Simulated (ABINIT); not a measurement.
# BaPm (P-6m2) in ABINIT: single point with PBE

Aim: the single point of BaPm with PBE.

All numbers are computed with ABINIT 10.8.3 (patched build); they aren't measurements. Logs are shortened: lines on timing, memory, paths and dates and some standing lists are left out, and cuts for length are marked. The log counts tension as positive stress, the text compression.

## (1) The crystal as given

The structure is hexagonal, space group P-6m2 (No. 187). Conventional cell: a = 3.968 Å, b = 3.968 Å, c = 6.523 Å, α = 90.00°, β = 90.00°, γ = 120.00°. Pm (site symmetry -6m2) is surrounded by 6 Pm at 3.97 Å and 6 Ba at 3.99 Å. Ba (site symmetry -6m2) is surrounded by 6 Ba at 3.97 Å and 6 Pm at 3.99 Å.

The cell comes from a database or a generator and needn't be the stable form of this composition.

## (2) Single point, PBE, collinear spin, ferromagnetic start

The input, run.abi:

```
# Pseudopotentials
pp_dirpath "./"
pseudos "Pm.GGA_PBE-JTH.xml, Ba.GGA_PBE-JTH.xml"

# Structure
acell 7.4975089816 7.4975089816 12.3259729739
rprim
     1.0000000000     0.0000000000     0.0000000000
    -0.5000000000     0.8660254038     0.0000000000
     0.0000000000     0.0000000000     1.0000000000
ntypat 2
znucl 61 56
natom 2
typat 1 2
xred
     0.6666666667     0.3333333333     0.0000000000
     0.0000000000     0.0000000000     0.5000000000

# Plane-wave basis
ecut 544.227725 eV
pawecutdg 40.0
pawxcdev 0

# k points
kptopt 1
ngkpt 8 8 4
nshiftk 1
shiftk 0.0 0.0 0.0

# Exchange and correlation
ixc 11

# Bands and occupations
nband 21
occopt 3
tsmear 0.05 eV

# Spin
nsppol 2
spinat
     0.0000000000     0.0000000000     7.0000000000
     0.0000000000     0.0000000000     0.0000000000

# SCF cycle
nstep 100
tolvrs 1.0e-9

# Output
iomode 3
prtwf 0
prtden 0
prteig 0
prtebands 0
```

Potentials or basis: JTH PAW PBE v2.0.

Launch:

```
$ abinit run.abi > log 2>&1
```

run.abo:

```text
.Version 10.8.3 of ABINIT
 Symmetries : space group P-6 m 2 (#187); Bravais hP (primitive hexag.)
================================================================================
 Values of the parameters that define the memory need of the present run
     intxc =       0    ionmov =       0      iscf =      17    lmnmax =      32
     lnmax =       8     mgfft =      50  mpssoang =       4    mqgrid =    3510
     natom =       2  nloc_mem =       2    nspden =       2   nspinor =       1
    nsppol =       2      nsym =      12    n1xccc =       1    ntypat =       2
    occopt =       3   xclevel =       2
       mpw =        2591          nfft =       51200          nkpt =          30
 PAW method is used; the additional fine FFT grid is defined by:
   mgfftf=        72    nfftf =    145800
================================================================================
================================================================================

--------------------------------------------------------------------------------
------------- Echo of variables that govern the present computation ------------
--------------------------------------------------------------------------------
 -outvars: echo values of preprocessed input variables --------
            acell      7.4975089816E+00  7.4975089816E+00  1.2325972974E+01 Bohr
              amu      1.47910000E+02  1.37327000E+02
             ecut      2.00000000E+01 Hartree
              ixc          11
         kptrlatt        8    0    0      0    8    0      0    0    4
          kptrlen      4.93038919E+01
            natom           2
            nband          21
            ngfft          32      32      50
          ngfftdg          45      45      72
             nkpt          30
           nspden           2
           nsppol           2
            nstep         100
             nsym          12
           ntypat           2
           occopt           3
        pawecutdg      4.00000000E+01 Hartree
         pawxcdev           0
           prtden           0
        prtebands           0
           prteig           0
            prtwf           0
            rprim      1.0000000000E+00  0.0000000000E+00  0.0000000000E+00
                      -5.0000000000E-01  8.6602540380E-01  0.0000000000E+00
                       0.0000000000E+00  0.0000000000E+00  1.0000000000E+00
          spgroup         187
           spinat      0.0000000000E+00  0.0000000000E+00  7.0000000000E+00
                       0.0000000000E+00  0.0000000000E+00  0.0000000000E+00
           tolvrs      1.00000000E-09
           tsmear      1.83746611E-03 Hartree
            typat      1  2
           useylm           1
           xangst      1.9837554447E+00  1.1453217398E+00  0.0000000000E+00
                       1.9837556086E-10 -1.1453218346E-10  3.2613119978E+00
            xcart      3.7487544912E+00  2.1643444142E+00  0.0000000000E+00
                       3.7487548010E-10 -2.1643445935E-10  6.1629864870E+00
             xred      6.6666666670E-01  3.3333333330E-01  0.0000000000E+00
                       3.3333336091E-11 -3.3333336091E-11  5.0000000000E-01
            znucl       61.00000   56.00000

================================================================================

 chkinp: Checking input parameters for consistency.

================================================================================
== DATASET  1 ==================================================================

--- !DatasetInfo
iteration_state: {dtset: 1, }
dimensions: {natom: 2, nkpt: 30, mband: 21, nsppol: 2, nspinor: 1, nspden: 2, mpw: 2591, }
cutoff_energies: {ecut:  20.0, pawecutdg:  40.0, }
electrons: {nelect:   2.50000000E+01, charge:   0.00000000E+00, occopt:   3.00000000E+00, tsmear:   1.83746611E-03, }
meta: {optdriver: 0, ionmov: 0, optcell: 0, iscf: 17, paral_kgb: 0, }
...

 Exchange-correlation functional for the present dataset will be:
  GGA: Perdew-Burke-Ernzerhof functional - ixc=11
  J.P.Perdew, K.Burke, M.Ernzerhof, PRL 77, 3865 (1996)

 Real(R)+Recip(G) space primitive vectors, cartesian coordinates (Bohr,Bohr^-1):
 R(1)=  7.4975090  0.0000000  0.0000000  G(1)=  0.1333776  0.0770056  0.0000000
 R(2)= -3.7487545  6.4930332  0.0000000  G(2)=  0.0000000  0.1540112  0.0000000
 R(3)=  0.0000000  0.0000000 12.3259730  G(3)=  0.0000000  0.0000000  0.0811295
 Unit cell volume ucvol=  6.0004778E+02 bohr^3
 Angles (23,13,12)=  9.00000000E+01  9.00000000E+01  1.20000000E+02 degrees

 Coarse grid specifications (used for wave-functions):

 getcut: wavevector=  0.0000  0.0000  0.0000  ngfft=  32  32  50
         ecut(hartree)=     20.000   => boxcut(ratio)=   2.01497

[... 110 lines left out ...]
...

 Integrated electronic and magnetization densities in atomic spheres:
 ------------------------------------------------------------------------------------------------------------
 Radius=ratsph(iatom), smearing ratsm=  0.0000. Diff(up-dn)=approximate z local magnetic moment.
    Atom    Radius    up_density   dn_density  Total(up+dn)  Diff(up-dn)
    1 Pm   2.51918     8.520095     3.846439     12.366533     4.673656
    2 Ba   2.31519     3.254537     3.242327      6.496864     0.012211
 ------------------------------------------------------------------------------------------------------------
  Sum:                11.774632     7.088765     18.863397     4.685866
 Total magnetization (from the atomic spheres):                4.685866
 Total magnetization (exact up - dn):                          5.360010

================================================================================

 ----iterations are completed or convergence reached----

 Mean square residual over all n,k,spin=   92.546E-09; max=  36.048E-06
 reduced coordinates (array xred) for    2 atoms
       0.666666666700      0.333333333300      0.000000000000
       0.000000000033     -0.000000000033      0.500000000000
 rms dE/dt=  0.0000E+00; max dE/dt=  0.0000E+00; dE/dt below (all hartree)
    1       0.000000000000      0.000000000000      0.000000000000
    2       0.000000000000      0.000000000000      0.000000000000

 cartesian coordinates (angstrom) at end:
    1      1.98375544465421     1.14532173976901     0.00000000000000
    2      0.00000000019838    -0.00000000011453     3.26131199778457

 cartesian forces (hartree/bohr) at end:
    1     -0.00000000000000    -0.00000000000000    -0.00000000000000
    2     -0.00000000000000    -0.00000000000000    -0.00000000000000
 frms,max,avg= 0.0000000E+00 0.0000000E+00   0.000E+00  0.000E+00  0.000E+00 h/b

 cartesian forces (eV/Angstrom) at end:
    1     -0.00000000000000    -0.00000000000000    -0.00000000000000
    2     -0.00000000000000    -0.00000000000000    -0.00000000000000
 frms,max,avg= 0.0000000E+00 0.0000000E+00   0.000E+00  0.000E+00  0.000E+00 e/A
 length scales=  7.497508981600  7.497508981600 12.325972973900 bohr
              =  3.967510888912  3.967510888912  6.522623995569 angstroms
 Fermi (or HOMO) energy (hartree) =   0.11215   Average Vxc (hartree)=  -0.32244
 Magnetization (Bohr magneton)=  5.36000803E+00
 Total spin up =  1.51800040E+01   Total spin down =  9.81999599E+00
 Eigenvalues (hartree) for nkpt=  30  k points, SPIN UP:
 kpt#   1, nband= 21, wtk=  0.00391, kpt=  0.0000  0.0000  0.0000 (reduced coord)
  -1.32147   -0.92680   -0.60404   -0.59605   -0.59605   -0.38530   -0.36603   -0.36603
  -0.01855    0.06493    0.09957    0.10851    0.10851    0.10861    0.11186    0.11186
   0.11382    0.17084    0.17084    0.17130    0.17707
      occupation numbers for kpt#   1
   1.00000    1.00000    1.00000    1.00000    1.00000    1.00000    1.00000    1.00000
   1.00000    1.00000    0.99894    0.87890    0.87890    0.87304    0.54029    0.54029
   0.28749    0.00000    0.00000    0.00000    0.00000
 prteigrs : prtvol=0 or 1, do not print more k-points.

 Eigenvalues (hartree) for nkpt=  30  k points, SPIN DOWN:
 kpt#   1, nband= 21, wtk=  0.00391, kpt=  0.0000  0.0000  0.0000 (reduced coord)
  -1.24120   -0.92647   -0.54174   -0.53283   -0.53283   -0.38282   -0.36603   -0.36603
   0.00354    0.07811    0.18539    0.18920    0.19389    0.19389    0.20421    0.21513
   0.21513    0.22040    0.22040    0.22119    0.23377
      occupation numbers for kpt#   1
   1.00000    1.00000    1.00000    1.00000    1.00000    1.00000    1.00000    1.00000
   1.00000    1.00000    0.00000    0.00000    0.00000    0.00000    0.00000    0.00000
   0.00000    0.00000    0.00000    0.00000    0.00000
 prteigrs : prtvol=0 or 1, do not print more k-points.

--- !EnergyTerms
iteration_state     : {dtset: 1, }
comment             : Components of total free energy in Hartree
kinetic             :  2.03046258246694E+01
hartree             :  2.27349548363408E+01
xc                  : -1.54408073735161E+01
Ewald energy        : -6.84235548219804E+01
psp_core            :  5.36195138805593E+00
local_psp           : -5.75995751598234E+01
PAW spherical_terms : -1.82529787043198E+00
internal            : -9.48877031766858E+01
'-kT*entropy'       : -5.47060800391116E-03
total_energy        : -9.48931737846898E+01
total_energy_eV     : -2.58217480396219E+03
...

--- !EnergyTermsDC
iteration_state     : {dtset: 1, }
comment             : '"Double-counting" decomposition of free energy'
band_energy         : -9.28761563362562E+00
Ewald energy        : -6.84235548219804E+01
psp_core            :  5.36195138805593E+00
xc_dc               : -2.23483497404254E+01
PAW spherical_terms : -1.90138505835254E-01
internal            : -9.48877073138107E+01
'-kT*entropy'       : -5.47060800391116E-03
total_energy_dc     : -9.48931779218146E+01
total_energy_dc_eV  : -2.58217491653909E+03
...

--- !EnergyTermsWithPAWCore
iteration_state     : {dtset: 1, }
comment             : 'Components of total free energy, including PAW core contributions'
Total energy        : -1.81564340527061E+04
Total energy DC     : -1.81564340568432E+04
Total energy (eV)   : -4.94061739857869E+05
Total energy DC (eV): -4.94061739970445E+05
...

 Cartesian components of stress tensor (hartree/bohr^3)
  sigma(1 1)= -2.88126130E-05  sigma(3 2)=  0.00000000E+00
  sigma(2 2)= -2.88126133E-05  sigma(3 1)=  0.00000000E+00
  sigma(3 3)= -4.63147684E-05  sigma(2 1)=  0.00000000E+00

-Cartesian components of stress tensor (GPa)         [Pressure=  1.0193E+00 GPa]
- sigma(1 1)= -8.47696340E-01  sigma(3 2)=  0.00000000E+00
- sigma(2 2)= -8.47696350E-01  sigma(3 1)=  0.00000000E+00
- sigma(3 3)= -1.36262753E+00  sigma(2 1)=  0.00000000E+00

== END DATASET(S) ==============================================================
================================================================================

 -outvars: echo values of variables after computation  --------
            acell      7.4975089816E+00  7.4975089816E+00  1.2325972974E+01 Bohr
           etotal     -9.4893177922E+01
            fcart     -0.0000000000E+00 -0.0000000000E+00 -0.0000000000E+00
                      -0.0000000000E+00 -0.0000000000E+00 -0.0000000000E+00
            rprim      1.0000000000E+00  0.0000000000E+00  0.0000000000E+00
                      -5.0000000000E-01  8.6602540380E-01  0.0000000000E+00
                       0.0000000000E+00  0.0000000000E+00  1.0000000000E+00
           strten     -2.8812612973E-05 -2.8812613293E-05 -4.6314768392E-05
                       0.0000000000E+00  0.0000000000E+00  0.0000000000E+00
           xangst      1.9837554447E+00  1.1453217398E+00  0.0000000000E+00
                       1.9837556086E-10 -1.1453218346E-10  3.2613119978E+00
             xred      6.6666666670E-01  3.3333333330E-01  0.0000000000E+00
                       3.3333336091E-11 -3.3333336091E-11  5.0000000000E-01
 Calculation completed.
```

It took 4.8 min on 1 thread of Arm Neoverse V2, shared host; peak memory 0.25 GiB.

Results:

* Free energy: -2582.1749 eV
* Pressure: 1.0 GPa
* Band gap on the k mesh: none (metal or under the smearing width)
* Net moment: 5.36 μB per cell
* Site moments: Pm +4.67; Ba +0.01 μB
* Valence electrons inside the program's atomic spheres: Pm 12.37; Ba 6.50

Levels at points of the mesh, in eV from the Fermi level:
Spin up:
| k point | band 14 | band 15 | band 16 | band 17 | band 18 | band 19 |
| --- | --- | --- | --- | --- | --- | --- |
| (0.00, 0.00, 0.00) | -0.10 | -0.01 | -0.01 | 0.05 | 1.60 | 1.60 |
| (0.50, 0.00, 0.00) | -0.08 | -0.01 | -0.01 | 0.04 | 0.21 | 0.75 |
| (0.00, 0.00, 0.50) | -0.09 | 0.00 | 0.00 | 0.04 | 0.92 | 1.19 |
| (0.50, 0.00, 0.50) | -0.03 | -0.02 | -0.01 | 0.00 | 0.26 | 0.48 |
Spin down:
```csv
k point,band 6,band 7,band 8,band 9,band 10,band 11,band 12,band 13,band 14,band 15
"(0.00, 0.00, 0.00)",-13.47,-13.01,-13.01,-2.96,-0.93,1.99,2.10,2.22,2.22,2.50
"(0.50, 0.00, 0.00)",-14.04,-13.34,-13.25,-0.73,-0.32,-0.25,1.31,2.00,2.17,2.54
"(0.00, 0.00, 0.50)",-13.54,-13.01,-13.01,-1.77,-1.63,1.31,1.51,2.16,2.16,2.37
"(0.50, 0.00, 0.50)",-14.02,-13.33,-13.25,-0.98,-0.76,0.63,0.79,2.23,2.45,2.79
```

Caveat: this set's barium file shifts pressures by 1.5 GPa and gaps by 0.1 eV against other sets; the magnetic or orbital state may not be the lowest; spin-orbit coupling is left out, which moves the levels of the heavy elements; without U or exact exchange the f levels are misplaced, which can close gaps and shift moments and volumes.

## (3) The reference run

An earlier run on the cell as given: functional PBE; potentials or basis JTH PAW PBE v2.0; cutoff 544 eV; k mesh 8 × 8 × 4; occupations fermi-dirac, width 0.05 eV; collinear spin, ferromagnetic start; starting moments [4.0, 0.0] μB.

* Pressure: 1.1 GPa
* Band gap on the k mesh: none (metal or under the smearing width)
* Net moment: 5.25 μB per cell
* Site moments: Pm +4.65; Ba +0.00 μB
* Valence electrons inside the program's atomic spheres: Pm 12.36; Ba 6.50
